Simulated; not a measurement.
# InW4: one candidate of a structure search

Where does this trial cell of InW4 go when cell and atoms are let free?

Computed with an electronic-structure code (DFT PBE, scalar-relativistic, plane waves, PAW, unless a step's input says otherwise).

### Step 1. The structure to begin with

The structure is cubic, space group Im-3m (No. 229). The conventional cell has a = 5.703 Å, b = 5.703 Å, c = 5.703 Å, α = 90.00°, β = 90.00°, γ = 90.00°. In (site symmetry m-3m) has 8 W at 2.47 Å as nearest neighbours. W (site symmetry -3m) has 2 In at 2.47 Å as nearest neighbours.

Coordinates:

```cif
data_structure
_symmetry_space_group_name_H-M 'Im-3m'
_symmetry_Int_Tables_number 229
_cell_length_a 5.7026
_cell_length_b 5.7026
_cell_length_c 5.7026
_cell_angle_alpha 90.000
_cell_angle_beta 90.000
_cell_angle_gamma 90.000
_cell_volume 185.45
loop_
_atom_site_label
_atom_site_type_symbol
_atom_site_symmetry_multiplicity
_atom_site_Wyckoff_symbol
_atom_site_fract_x
_atom_site_fract_y
_atom_site_fract_z
_atom_site_occupancy
In1 In 2 a 0.00000 0.00000 0.00000 1
W1 W 8 c 0.25000 0.25000 0.75000 1
```

A structure generator made this guess: species swapped into a database cell of MnGa4 (Im-3m, No. 229), with In on the Mn sites and W on the Ga sites. Lengths come from tabulated atomic sizes and are only a guess.

### Step 2. A first look at the guess

File input.yaml:

```yaml
crystal:
  lattice:
    - [-2.85130591, 2.85130591, 2.85130591]
    - [2.85130591, -2.85130591, 2.85130591]
    - [2.85130591, 2.85130591, -2.85130591]
  atoms:
    - { symbol: In, position: [0.0, 0.0, 0.0] }
    - { symbol: W, position: [0.0, 0.0, 0.5] }
    - { symbol: W, position: [0.0, 0.5, 0.0] }
    - { symbol: W, position: [0.5, 0.0, 0.0] }
    - { symbol: W, position: [0.5, 0.5, 0.5] }
basis:
  ecutwfc: 420
kpoints:
  mp_grid: { grid: [4, 4, 4] }
hamiltonian:
  xc: pbe
scf:
  occupations: { method: gaussian, width: 0.1 }
  lower_state_search: "off"
output:
  forces: true
  stress: true
  eigenvalues: true
```

On the command line:

```console
dft run input.yaml --threads 1 --pin off --max-ram 2560MiB --backend cpu --events-out ev --progress --plain --runs-dir out
```

Standard output, cut to the lines that bear on the results:

```text
Warning: RAYON_NUM_THREADS=1 ignored (pool sized by the plan → 1); use --threads N
[...]
Pseudopotentials: kind: paw
Pseudopotential: In, paw, valence charge 13, recommended cutoff 420 eV (normal), In.paw
Pseudopotential: W, paw, valence charge 14, recommended cutoff 420 eV (normal), W.paw
Functional definition: PBE
[...]
Crystal: 5 atoms, lattice volume = 92.724 Å³
Basis set: ecut = 420 eV, 1865 PW (Γ), exchange–correlation on 72×72×72 points (8 copies of the dense FFT grid, shifted against one another)
Bands: 42, of which v1, the nominal top of the filled ones, is band 35 counted from 1 (34 counted from 0)
Symmetry: 48 space group operations
Space group: Im-3m (ITA 229), of the structure as read, at distance tolerance 4.5e-5 Å
[...]
SCF converged after 6 iterations
Free energy (F): -47124.366188 eV
[...]
E sigma→0 (E₀):  -47124.347315 eV
Entropy (-TS):   -0.037746 eV (-7.549 meV/atom)
Fermi energy:    18.036951 eV
[...]
--- Forces (eV/Å), atoms counted from 1 ---
  atom   1  In    -0.00000000    -0.00000000     0.00000000
  atom   2  W      0.00000000     0.00000000    -0.00000000
  atom   3  W      0.00000000    -0.00000000     0.00000000
  atom   4  W      0.00000000     0.00000000     0.00000000
  atom   5  W      0.00000000    -0.00000000     0.00000000
[...]
--- Stress (GPa, compression-positive) ---
       25.813770      -0.000000      -0.000000
        0.000000      25.813770       0.000000
       -0.000000      -0.000000      25.813770
  P = ⅓ Tr σ = 25.8138 GPa (258.138 kbar)
--- Band table (eV; the first three rows and the last of 8) ---
[...]
```

Run time: 2 s. Hardware: 1 thread of Intel Xeon at 2.70GHz, shared host; peak memory 0.38 GiB.

From the probe: pressure 25.8 GPa, largest force 0.00 eV/Å, gap on this mesh none (metal). A guess like this is first relaxed loosely on the coarse mesh.

### Step 3. Rough relaxation on the coarse mesh

input.yaml, as its differences from that of step 2:

```diff
@@ -24 +24,6 @@
   eigenvalues: true
+relax:
+  adjacent_minimum: "off"
+  f_tol: 0.04
+  max_steps: 70
+  cell: { stress_tol: 0.4 }
```

On the command line:

```console
dft run input.yaml --threads 1 --pin off --max-ram 2560MiB --backend cpu --events-out ev --progress --plain --runs-dir out
```

Standard output:

```text
Warning: RAYON_NUM_THREADS=1 ignored (pool sized by the plan → 1); use --threads N
Engine: dft, x86_64-unknown-linux-gnu
Pseudopotentials: kind: paw
Pseudopotential: In, paw, valence charge 13, recommended cutoff 420 eV (normal), In.paw
Pseudopotential: W, paw, valence charge 14, recommended cutoff 420 eV (normal), W.paw
Functional definition: PBE
  parameter kappa = 0.804
  parameter beta = 0.06672455060314922
  exchange = pbe_x(kappa = kappa, mu = beta*pi^2/3)
  correlation = pbe_c(beta = beta)
Crystal: 5 atoms, lattice volume = 92.724 Å³
Basis set: ecut = 420 eV, 1865 PW (Γ), exchange–correlation on 72×72×72 points (8 copies of the dense FFT grid, shifted against one another)
Bands: 42, of which v1, the nominal top of the filled ones, is band 35 counted from 1 (34 counted from 0)
Symmetry: 48 space group operations
Space group: Im-3m (ITA 229), of the structure as read, at distance tolerance 4.5e-5 Å
k-points: 8 of 64
Non-local potential: In, projectors of the file, l = 0: 2, l = 1: 2, l = 2: 2, l = 3: 2
Non-local potential: W, projectors of the file, l = 0: 3, l = 1: 2, l = 2: 2, l = 3: 1
PAW form: soft (Blöchl's): semilocal exchange-correlation on the pseudo side does not see the compensation charge
PAW one-centre angular grid: In, 590 points (default); XC on 64 Gauss nodes
PAW one-centre angular grid: W, 590 points (default); XC on 64 Gauss nodes
Initial density: superposition of atomic densities (neutral atoms: chi_scale 0, normalization atom), corrected by the library's trained network
Initial wavefunctions: pseudopotential atomic-orbital guess
Functional: x = pbe(κ = 0.804, μ = 0.2195149727645171), c = pbe(β = 0.06672455060314922)
SCF iter   1: F=—  HF=-47124.366636 eV  |F-HF|=—  |Δ(HF+E_count)|=         —  Δρ=3.94e-3  dr2=1.00e-2  ethr=1.77e-3  ⟨swp⟩=6.0  Hψ=1303  notcnv=0
preconditioner: auto → Kerker (q_TF=auto, 2.597 Å⁻¹)  [metal: Δε(μ)=0.091 eV  Ē_g=7.747 eV  σ=0.100 eV  W_gap=0.46  n_scr=18 (ndim 8)  ℏωp=23.5 eV  f_vac=0.000  D(μ)=7.52/eV (n_scr^D=86)]
SCF iter   2: F=—  HF=-47124.366391 eV  |F-HF|=—  |Δ(HF+E_count)|=   2.46e-4  Δρ=2.28e-3  dr2=3.61e-3  ethr=1.45e-5  ⟨swp⟩=2.2  Hψ=570  notcnv=0
SCF iter   3: F=—  HF=-47124.366193 eV  |F-HF|=—  |Δ(HF+E_count)|=   1.98e-4  Δρ=2.07e-4  dr2=3.79e-5  ethr=5.23e-6  ⟨swp⟩=2.0  Hψ=424  notcnv=0
SCF iter   4: F=—  HF=-47124.366187 eV  |F-HF|=—  |Δ(HF+E_count)|=   5.70e-6  Δρ=5.20e-5  dr2=1.82e-6  ethr=5.50e-8  ⟨swp⟩=2.1  Hψ=501  notcnv=0
SCF iter   5: F=—  HF=-47124.366187 eV  |F-HF|=—  |Δ(HF+E_count)|=   1.34e-7  Δρ=1.73e-5  dr2=1.51e-7  ethr=2.64e-9  ⟨swp⟩=2.0  Hψ=437  notcnv=0
SCF iter   6: F=-47124.366188 eV  HF=-47124.366188 eV  |F-HF|=2.51e-9  |Δ(HF+E_count)|=   7.32e-8  Δρ=4.06e-6  dr2=1.39e-8  ethr=1.45e-10  ⟨swp⟩=7.9  Hψ=1256  notcnv=0
SCF 1 converged in 6 iterations: F = -47124.366188 eV  dr2 = 1.39e-8
relax step   1: F+E_penalty+E_count = -47124.36618752 eV  Δ(F+E_penalty+E_count) = +0.000e0 eV  max|allowed force component| = 1.352e-29 eV/Å  Δτ_max = 0.0000 Å  P = +25.814 GPa  Ω = 92.724 Å³  (6 SCF iters, dr2 threshold 1.00e-7 eV, accepted)
Crystal: 5 atoms, lattice volume = 106.957 Å³
Basis set: ecut = 420 eV, 2093 PW (Γ), exchange–correlation on 72×72×72 points (8 copies of the dense FFT grid, shifted against one another)
Initial density: handed on by an earlier stage of this run
Initial wavefunctions: those handed on with the density
iter 1 solved again at ethr=1.03e-4 eV; its pass at ethr=3.10e-3 eV (dr2=7.13e-2 eV) is discarded
SCF iter   1: F=—  HF=-47125.254275 eV  |F-HF|=—  |Δ(HF+E_count)|=         —  Δρ=7.38e-3  dr2=7.02e-2  ethr=1.03e-4  ⟨swp⟩=1.1  Hψ=1684  notcnv=0
preconditioner: auto → Kerker (q_TF=auto, 2.536 Å⁻¹)  [metal: Δε(μ)=0.036 eV  Ē_g=7.102 eV  σ=0.100 eV  W_gap=0.20  n_scr=18 (ndim 8)  ℏωp=21.8 eV  f_vac=0.000  D(μ)=11.11/eV (n_scr^D=140)]
SCF iter   2: F=—  HF=-47125.240675 eV  |F-HF|=—  |Δ(HF+E_count)|=   1.36e-2  Δρ=4.19e-3  dr2=2.42e-2  ethr=1.02e-4  ⟨swp⟩=1.0  Hψ=336  notcnv=0
SCF iter   3: F=—  HF=-47125.233618 eV  |F-HF|=—  |Δ(HF+E_count)|=   7.06e-3  Δρ=8.38e-4  dr2=1.05e-3  ethr=3.50e-5  ⟨swp⟩=2.0  Hψ=479  notcnv=0
SCF iter   4: F=—  HF=-47125.233508 eV  |F-HF|=—  |Δ(HF+E_count)|=   1.11e-4  Δρ=2.57e-4  dr2=1.26e-4  ethr=1.52e-6  ⟨swp⟩=2.0  Hψ=440  notcnv=0
SCF iter   5: F=—  HF=-47125.233503 eV  |F-HF|=—  |Δ(HF+E_count)|=   5.15e-6  Δρ=9.25e-5  dr2=8.37e-6  ethr=1.82e-7  ⟨swp⟩=2.0  Hψ=450  notcnv=0
SCF iter   6: F=-47125.233505 eV  HF=-47125.233504 eV  |F-HF|=1.01e-7  |Δ(HF+E_count)|=   1.92e-6  Δρ=1.74e-5  dr2=3.36e-7  ethr=7.25e-10  ⟨swp⟩=4.2  Hψ=1410  notcnv=0
SCF 2 converged in 6 iterations: F = -47125.233505 eV  dr2 = 3.36e-7
relax step   2: F+E_penalty+E_count = -47125.23350456 eV  Δ(F+E_penalty+E_count) = -8.673e-1 eV  max|allowed force component| = 7.321e-29 eV/Å  Δτ_max = 0.0000 Å  P = -2.651 GPa  Ω = 106.957 Å³  energy of the carried Pulay correction = -7.017e-3 eV  (6 SCF iters, dr2 threshold 5.00e-7 eV, accepted)
Crystal: 5 atoms, lattice volume = 105.450 Å³
iter 1 solved again at ethr=5.78e-7 eV; its pass at ethr=3.10e-3 eV (dr2=3.99e-4 eV) is discarded
SCF iter   1: F=—  HF=-47125.249374 eV  |F-HF|=—  |Δ(HF+E_count)|=         —  Δρ=6.25e-4  dr2=4.09e-4  ethr=5.78e-7  ⟨swp⟩=2.1  Hψ=1717  notcnv=0
preconditioner: auto → Kerker (q_TF=auto, 2.542 Å⁻¹)  [metal: Δε(μ)=0.039 eV  Ē_g=7.077 eV  σ=0.100 eV  W_gap=0.21  n_scr=18 (ndim 8)  ℏωp=22.0 eV  f_vac=0.000  D(μ)=10.98/eV (n_scr^D=140)]
SCF iter   2: F=—  HF=-47125.249295 eV  |F-HF|=—  |Δ(HF+E_count)|=   7.97e-5  Δρ=3.52e-4  dr2=1.41e-4  ethr=5.78e-7  ⟨swp⟩=1.2  Hψ=340  notcnv=0
SCF iter   3: F=—  HF=-47125.249257 eV  |F-HF|=—  |Δ(HF+E_count)|=   3.78e-5  Δρ=6.50e-5  dr2=6.15e-6  ethr=2.04e-7  ⟨swp⟩=2.1  Hψ=489  notcnv=0
SCF iter   4: F=—  HF=-47125.249256 eV  |F-HF|=—  |Δ(HF+E_count)|=   7.17e-7  Δρ=1.84e-5  dr2=6.76e-7  ethr=8.92e-9  ⟨swp⟩=2.2  Hψ=429  notcnv=0
iter 5 did not close the SCF: its close was put off for the readings that it lacked (scf_convergence_deferred on its scf_iter line)
SCF iter   5: F=-47125.249256 eV  HF=-47125.249256 eV  |F-HF|=5.31e-9  |Δ(HF+E_count)|=   4.21e-8  Δρ=6.97e-6  dr2=4.43e-8  ethr=9.80e-10  ⟨swp⟩=2.1  Hψ=453  notcnv=0
SCF iter   6: F=-47125.249256 eV  HF=-47125.249256 eV  |F-HF|=7.28e-10  |Δ(HF+E_count)|=   7.79e-9  Δρ=1.27e-6  dr2=1.75e-9  ethr=6.42e-11  ⟨swp⟩=1.8  Hψ=897  notcnv=0
SCF 3 converged in 6 iterations: F = -47125.249256 eV  dr2 = 1.75e-9
relax step   3: F+E_penalty+E_count = -47125.24925607 eV  Δ(F+E_penalty+E_count) = -1.575e-2 eV  max|allowed force component| = 8.919e-29 eV/Å  Δτ_max = 0.0000 Å  P = -0.525 GPa  Ω = 105.450 Å³  energy of the carried Pulay correction = -6.322e-3 eV  (6 SCF iters, dr2 threshold 5.00e-7 eV, accepted)
Crystal: 5 atoms, lattice volume = 105.084 Å³
iter 1 solved again at ethr=5.33e-8 eV; its pass at ethr=3.10e-3 eV (dr2=3.68e-5 eV) is discarded
SCF iter   1: F=—  HF=-47125.250023 eV  |F-HF|=—  |Δ(HF+E_count)|=         —  Δρ=1.54e-4  dr2=2.53e-5  ethr=5.33e-8  ⟨swp⟩=3.0  Hψ=1559  notcnv=0
preconditioner: auto → Kerker (q_TF=auto, 2.544 Å⁻¹)  [metal: Δε(μ)=0.039 eV  Ē_g=7.098 eV  σ=0.100 eV  W_gap=0.21  n_scr=18 (ndim 8)  ℏωp=22.0 eV  f_vac=0.000  D(μ)=10.93/eV (n_scr^D=140)]
SCF iter   2: F=—  HF=-47125.250012 eV  |F-HF|=—  |Δ(HF+E_count)|=   1.10e-5  Δρ=8.58e-5  dr2=8.55e-6  ethr=3.66e-8  ⟨swp⟩=1.5  Hψ=342  notcnv=0
iter 3 did not close the SCF: its close was put off for the readings that it lacked (scf_convergence_deferred on its scf_iter line)
SCF iter   3: F=-47125.250009 eV  HF=-47125.250009 eV  |F-HF|=1.33e-7  |Δ(HF+E_count)|=   2.42e-6  Δρ=1.66e-5  dr2=4.34e-7  ethr=1.24e-8  ⟨swp⟩=2.1  Hψ=488  notcnv=0
iter 4 did not close the SCF: its close was put off for the readings that it lacked (scf_convergence_deferred on its scf_iter line)
SCF iter   4: F=-47125.250009 eV  HF=-47125.250009 eV  |F-HF|=1.78e-8  |Δ(HF+E_count)|=   5.40e-8  Δρ=5.59e-6  dr2=5.37e-8  ethr=6.29e-10  ⟨swp⟩=2.1  Hψ=473  notcnv=0
iter 5 did not close the SCF: its close was put off for the readings that it lacked (scf_convergence_deferred on its scf_iter line)
SCF iter   5: F=-47125.250009 eV  HF=-47125.250009 eV  |F-HF|=3.49e-10  |Δ(HF+E_count)|=   2.95e-9  Δρ=1.90e-6  dr2=3.17e-9  ethr=7.78e-11  ⟨swp⟩=2.0  Hψ=476  notcnv=0
SCF iter   6: F=-47125.250009 eV  HF=-47125.250009 eV  |F-HF|=5.82e-11  |Δ(HF+E_count)|=  6.48e-10  Δρ=3.50e-7  dr2=1.24e-10  ethr=4.59e-12  ⟨swp⟩=1.1  Hψ=823  notcnv=0
SCF 4 converged in 6 iterations: F = -47125.250009 eV  dr2 = 1.24e-10
relax step   4: F+E_penalty+E_count = -47125.25000934 eV  Δ(F+E_penalty+E_count) = -7.533e-4 eV  max|allowed force component| = 5.956e-30 eV/Å  Δτ_max = 0.0000 Å  P = +0.015 GPa  Ω = 105.084 Å³  energy of the carried Pulay correction = -6.152e-3 eV  (6 SCF iters, dr2 threshold 5.00e-7 eV, accepted)
Initial wavefunctions: pseudopotential atomic-orbital guess (no wavefunctions were taken with the density)
iter 1 solved again at ethr=2.76e-8 eV; its pass at ethr=3.10e-3 eV (dr2=1.90e-5 eV) is discarded
SCF iter   1: F=—  HF=-47125.255045 eV  |F-HF|=—  |Δ(HF+E_count)|=         —  Δρ=3.57e-4  dr2=1.24e-5  ethr=2.76e-8  ⟨swp⟩=4.0  Hψ=2379  notcnv=0
preconditioner: auto → Kerker (q_TF=auto, 2.544 Å⁻¹)  [metal: Δε(μ)=0.039 eV  Ē_g=7.099 eV  σ=0.100 eV  W_gap=0.22  n_scr=18 (ndim 8)  ℏωp=22.0 eV  f_vac=0.000  D(μ)=10.93/eV (n_scr^D=140)]
SCF iter   2: F=—  HF=-47125.255228 eV  |F-HF|=—  |Δ(HF+E_count)|=   1.83e-4  Δρ=1.84e-4  dr2=3.30e-6  ethr=1.79e-8  ⟨swp⟩=2.0  Hψ=376  notcnv=0
SCF iter   3: F=—  HF=-47125.255290 eV  |F-HF|=—  |Δ(HF+E_count)|=   6.17e-5  Δρ=2.03e-5  dr2=9.66e-8  ethr=4.79e-9  ⟨swp⟩=3.0  Hψ=625  notcnv=0
SCF iter   4: F=—  HF=-47125.255290 eV  |F-HF|=—  |Δ(HF+E_count)|=   4.60e-7  Δρ=2.30e-6  dr2=4.24e-9  ethr=1.40e-10  ⟨swp⟩=2.2  Hψ=470  notcnv=0
iter 5 did not close the SCF: its close was put off for the readings that it lacked (scf_convergence_deferred on its scf_iter line)
SCF iter   5: F=-47125.255290 eV  HF=-47125.255290 eV  |F-HF|=7.28e-12  |Δ(HF+E_count)|=   6.48e-9  Δρ=3.03e-7  dr2=7.02e-11  ethr=6.14e-12  ⟨swp⟩=2.0  Hψ=479  notcnv=0
SCF iter   6: F=-47125.255290 eV  HF=-47125.255290 eV  |F-HF|=7.28e-12  |Δ(HF+E_count)|=  7.28e-12  Δρ=6.09e-8  dr2=6.01e-12  ethr=1.00e-12  ⟨swp⟩=2.6  Hψ=892  notcnv=0
SCF 5 converged in 6 iterations: F = -47125.255290 eV  dr2 = 6.01e-12
relax step   5: F+E_penalty+E_count = -47125.25529002 eV  Δ(F+E_penalty+E_count) = -5.281e-3 eV  max|allowed force component| = 1.478e-29 eV/Å  Δτ_max = 0.0000 Å  P = -0.012 GPa  Ω = 105.084 Å³  stress off target by 1.17e-2 GPa  SCF on the basis re-selected at this cell (its energy is not comparable with the rows above)  (6 SCF iters)
basis re-selected at this cell: Δ(F+E_penalty+E_count) = -5.281e-3 eV, ΔP = -0.027 GPa vs the last step (what re-selecting the basis moved, of the pressure what is left beyond the Pulay correction that the steps carried, after the strain that the cell walked since its last selection, with what the two solves' SCF thresholds leave and, on support functions, any second-order correction that the steps lacked; it is no measure of the basis error at this ecutwfc). This SCF's stress stands 1.17e-2 GPa from its target on what of the cell is left free (relax.cell.stress_tol is 4.00e-1 GPa) and its largest allowed force component is 1.48e-29 eV/Å (relax.f_tol is 4.00e-2 eV/Å): within both
SCF converged after 6 iterations
Free energy (F): -47125.255290 eV
Harris-Foulkes:  -47125.255290 eV  (|F-HF|=7.28e-12)
Internal energy: -47125.200652 eV  (E = F + TS)
E sigma→0 (E₀):  -47125.227971 eV
Entropy (-TS):   -0.054638 eV (-10.928 meV/atom)
Fermi energy:    15.399921 eV
--- Per-component energies (eV) ---
  E_band       = -673.483683
  E_kinetic    = 2029.724188
  E_local      = -4792.122782  (includes V_loc(G=0)·N_el)
  E_nonlocal   = 375.846561
  E_hartree    = 1778.759308
  E_xc         = -1274.530392
  E_vxc        = -1043.339628  (∫ρ·V_xc dr)
  E_paw        = -38403.672253  (= ΣΔE_a)
  E_vpaw       = -801.110274  (= ΣTr[D̂ρ^β])
  E_aug_tail   = -0.000222  (compensation charges beyond the density's cutoff)
  E_ewald      = -6839.205060
  E_smearing   = -0.054638  (= −TS)
  E_closure    = 0.000000  (closes the sum)
  Σ components = -47125.255290   (vs F -47125.255290, Δ=0.00e0)
--- Forces (eV/Å), atoms counted from 1 ---
  atom   1  In     0.00000000    -0.00000000     0.00000000
  atom   2  W      0.00000000    -0.00000000    -0.00000000
  atom   3  W      0.00000000    -0.00000000     0.00000000
  atom   4  W      0.00000000    -0.00000000    -0.00000000
  atom   5  W      0.00000000    -0.00000000     0.00000000
  max |Σ_I F_I| component: 8.93e-29 eV/Å
--- Stress (GPa, compression-positive) ---
       -0.011703       0.000000      -0.000000
       -0.000000      -0.011703      -0.000000
       -0.000000      -0.000000      -0.011703
  P = ⅓ Tr σ = -0.0117 GPa (-0.117 kbar)
--- Band table (eV; the first three rows and the last of 8) ---
  k-point 0: bands = ["-58.7844", "-58.7438", "-58.7438", "-58.7438", "-23.2233", "-23.2233", "-23.2233", "-23.1230", "-23.1230", "-23.1230", "-22.8101", "-22.7990", "-22.7990", "-22.7990", "-22.7033", "-22.7033", "0.3006", "0.3006", "0.3006", "0.6250", "0.6250", "5.6549", "10.4789", "12.0279", "12.0279", "12.5364", "12.5364", "13.0503", "13.0503", "13.0503", "15.4299", "15.4299", "15.4299", "16.3503", "16.3503", "16.3503", "16.3843", "16.3843", "16.3843", "18.0524", "18.0524", "18.0524"]
  k-point 1: bands = ["-58.7783", "-58.7496", "-58.7438", "-58.7437", "-23.2127", "-23.2052", "-23.1623", "-23.0947", "-23.0918", "-23.0616", "-22.8656", "-22.8560", "-22.8511", "-22.7884", "-22.7649", "-22.7254", "0.3129", "0.3654", "0.4350", "0.6485", "0.6494", "6.2982", "10.8012", "11.8637", "12.1513", "12.5436", "12.6801", "12.7595", "12.9441", "13.4354", "14.1182", "14.5357", "14.6911", "15.6202", "15.9436", "16.0456", "16.3510", "16.5733", "17.0920", "17.1457", "17.1713", "17.5397"]
  k-point 2: bands = ["-58.7641", "-58.7637", "-58.7439", "-58.7436", "-23.2066", "-23.1934", "-23.0190", "-23.0154", "-23.0108", "-23.0082", "-22.9559", "-22.9494", "-22.9166", "-22.9102", "-22.7610", "-22.7604", "0.3251", "0.4268", "0.5761", "0.6733", "0.6739", "7.4183", "9.7689", "11.8042", "12.2614", "12.2789", "12.9056", "13.2010", "13.4364", "13.9634", "14.0834", "14.1968", "14.4624", "14.9881", "15.0510", "15.1606", "15.7149", "16.0719", "16.2032", "16.4284", "16.9998", "17.0663"]
  k-point 7: bands = ["-58.7636", "-58.7636", "-58.7636", "-58.7238", "-23.3281", "-23.1698", "-23.1698", "-23.1427", "-23.1427", "-23.1427", "-22.8033", "-22.8033", "-22.8033", "-22.7358", "-22.7358", "-22.7358", "0.5943", "0.5943", "0.5943", "0.7124", "0.7124", "9.5887", "9.6730", "9.6730", "9.6730", "12.5804", "12.5804", "12.5804", "12.8482", "12.8482", "12.8482", "14.7191", "14.7191", "15.2431", "15.2431", "15.2431", "15.9464", "15.9464", "15.9464", "17.4377", "18.3855", "18.3855"]
--- Relaxed structure (4 steps of the walk, 4 accepted, 1 SCFs on fresh bases) ---
  F+E_penalty+E_count = -47125.25529002 eV   max|allowed force component| = 1.478e-29 eV/Å   (the final SCF, on the basis selected at the relaxed cell)
  cell:  # Å, volume = 105.0845 Å³
    - [-2.9727577248548354, 2.9727577248548354, 2.9727577248548354]
    - [2.9727577248548354, -2.9727577248548354, 2.9727577248548354]
    - [2.9727577248548354, 2.9727577248548354, -2.9727577248548354]
  atoms:
    - { symbol: In, position: [-1.8293583469068097e-35, -1.5619905885192425e-35, -4.643755803684608e-36] }
    - { symbol: W, position: [0.0, 0.0, 0.5] }
    - { symbol: W, position: [0.0, 0.5, 0.0] }
    - { symbol: W, position: [0.5, 0.0, 0.0] }
    - { symbol: W, position: [0.5, 0.5, 0.5] }
```

Wall time 11 s (1 thread of Intel Xeon at 2.70GHz, shared host); peak memory 0.41 GiB.

Step by step:

```csv
step,E - E(step 1) (eV/cell),largest force component (eV/Å),pressure (GPa),volume (Å³)
1,0.0000,0.0000,25.81,92.72
2,-0.8673,0.0000,-2.65,106.96
3,-0.8831,0.0000,-0.52,105.45
4,-0.8838,0.0000,0.02,105.08
5,-0.8891,0.0000,-0.01,105.08
```

Step 1 is the start. Step 5 repeats the geometry before it on a plane-wave basis chosen anew for that cell, so its energy need not be comparable with the rows above.

Lengths and angles in the start's conventional setting:

|  | before | after | change |
| --- | --- | --- | --- |
| a (Å) | 5.703 | 5.946 | +4.3 % |
| b (Å) | 5.703 | 5.946 | +4.3 % |
| c (Å) | 5.703 | 5.946 | +4.3 % |
| volume (Å³/atom) | 18.54 | 21.02 | +13.3 % |
| shortest distance (Å) | 2.469 | 2.574 | +4.3 % |
| space group (0.01 Å) | Im-3m | Im-3m | same |

The run keeps the 48 symmetry operations of the start, so it could not have lowered the symmetry.

(Continued in part 2 of 3.)
